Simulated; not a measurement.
A first try at a point defect in a supercell of YPt₃, space group Pm-3m, using the program through its Python package.

`defect_ypt3.py`:
```python
# -*- coding: utf-8 -*-
"""A vacancy in a supercell of YPt3, against the perfect cell."""

import dft as az
import numpy as np
from pymatgen.core import Lattice, Structure
from pymatgen.io.ase import AseAtomsAdaptor


def main():
    pmg_structure = Structure(
        Lattice([(4.069, 0.0, 0.0), (0.0, 4.069, 0.0), (0.0, 0.0, 4.069)]),
        ["Y", "Pt", "Pt", "Pt"],
        [
            (0.0, 0.0, 0.0),
            (0.0, 0.5, 0.5),
            (0.5, 0.0, 0.5),
            (0.5, 0.5, 0.0),
        ],
    )
    xtal = az.Crystal.from_ase(pmg_structure)
    host = xtal.supercell(2, 2, 1)
    defective = host.vacancy("Pt", at=(0.5, 0.0, 0.5))

    def with_settings(structure):
        return (
            structure.calculation()
            .functional("r2SCAN")
            .basis(45 * az.Ry)
            .kpoints(2, 2, 3)  # sampling of the Brillouin zone
            .occupations("Fermi-Dirac", width=0.1)
            .band_table()
        )


    perfect = with_settings(host).run().report
    calculation = (
        with_settings(defective)
        .relax(force_tolerance=0.05, max_steps=25)  # relax until the tolerances are met
    )
    out = calculation.run()
    data = out.report

    n_host, n_defect = len(perfect["lattice"]["sites"]), len(data["lattice"]["sites"])
    print(f"perfect cell: {n_host} atoms, F = {perfect['free_energy_ev']:.4f} eV")
    print(f"defect cell:  {n_defect} atoms, F = {data['free_energy_ev']:.4f} eV")
    # chemical potentials are still to be added to this difference
    print(f"difference {data['free_energy_ev'] - perfect['free_energy_ev']:.4f} eV (no chemical potentials)")

    for site in out.lattice.sites:
        print(f"{site.symbol:2s}", " ".join(f"{v:8.4f}" for v in site.position_ang))

    start = np.array([site.position for site in defective.resolved().sites])
    step = np.array([site.position_frac for site in out.lattice.sites]) - start
    moved = np.linalg.norm((step - np.round(step)) @ out.lattice.cell_ang, axis=1)
    print("relaxation by atom (A):", " ".join(f"{site.symbol}:{d:.3f}" for site, d in zip(out.lattice.sites, moved)))


if __name__ == "__main__":
    main()
```

Output of `python defect_ypt3.py`:
```text
Traceback (most recent call last):
  File "defect_ypt3.py", line 60, in <module>
    main()
    ~~~~^^
  File "defect_ypt3.py", line 21, in main
    xtal = az.Crystal.from_ase(pmg_structure)
  ...
dft.errors.InputError: Crystal.from_ase: atoms is an ASE Atoms, got a Structure
```
(Library frames cut from the traceback.)

Why does it end like this?

The fault: a pymatgen structure is passed where ASE atoms are read. Mended:

```diff
--- before
+++ after
@@ -20,3 +20,3 @@
     )
-    xtal = az.Crystal.from_ase(pmg_structure)
+    xtal = az.Crystal.from_ase(AseAtomsAdaptor.get_atoms(pmg_structure))
     host = xtal.supercell(2, 2, 1)
```

After the fix:

```console
$ python defect_ypt3.py
perfect cell: 16 atoms, F = -165897.4278 eV
defect cell:  15 atoms, F = -153358.8459 eV
difference 12538.5819 eV (no chemical potentials)
Y    0.1511  -0.0000   0.0000
Pt   0.0356   2.0207   2.0345
Pt   2.0345   2.0946   0.0000
Y   -0.0529   4.0690   0.0000
Pt   0.0356   6.1173   2.0345
Pt   2.0345   4.0690   2.0345
Pt   2.0345   6.0434   0.0000
Y    3.9179  -0.0000   0.0000
Pt   4.0334   2.0207   2.0345
Pt   6.1035  -0.0000   2.0345
Pt   6.1035   1.9527   0.0000
Y    4.1219   4.0690   0.0000
Pt   4.0334   6.1173   2.0345
Pt   6.1035   4.0690   2.0345
Pt   6.1035   6.1853   0.0000
relaxation by atom (A): Y:0.151 Pt:0.038 Pt:0.060 Y:0.053 Pt:0.038 Pt:0.000 Pt:0.060 Y:0.151 Pt:0.038 Pt:0.000 Pt:0.082 Y:0.053 Pt:0.038 Pt:0.000 Pt:0.082
```

Notes:
- Total energies depend on the potentials; only differences at equal settings carry meaning. A total without «per atom» is that of the whole cell that was run.
- For a metal this k-point mesh is coarse: on a finer one energies can move by several to tens of meV an atom and pressures by half a GPa or more, differences at one mesh by less.
- The difference holds no chemical potentials.
- Errors of mesh and smearing per atom add up over the supercell, so the energy can be off by tenths of an eV.
- Spin-orbit coupling, which matters for elements this heavy, is left out.
- The structure is a deposited one; some such entries were measured under pressure or heat, so a shift against it needn't be the functional's error alone.
- The supercell is small, so the defect meets its images and the energies aren't those of an isolated defect; a partly filled defect level may also lower its energy by spin or distortion. For a charged cell the difference holds no correction, alignment or term for the electrons' reservoir.
- The whole script took 7.6 min on 1 thread of Arm Neoverse V1, on a shared host, peak memory 1.7 GiB.

(A comment or docstring line of the script was reworded after the run, the code is as it ran.)
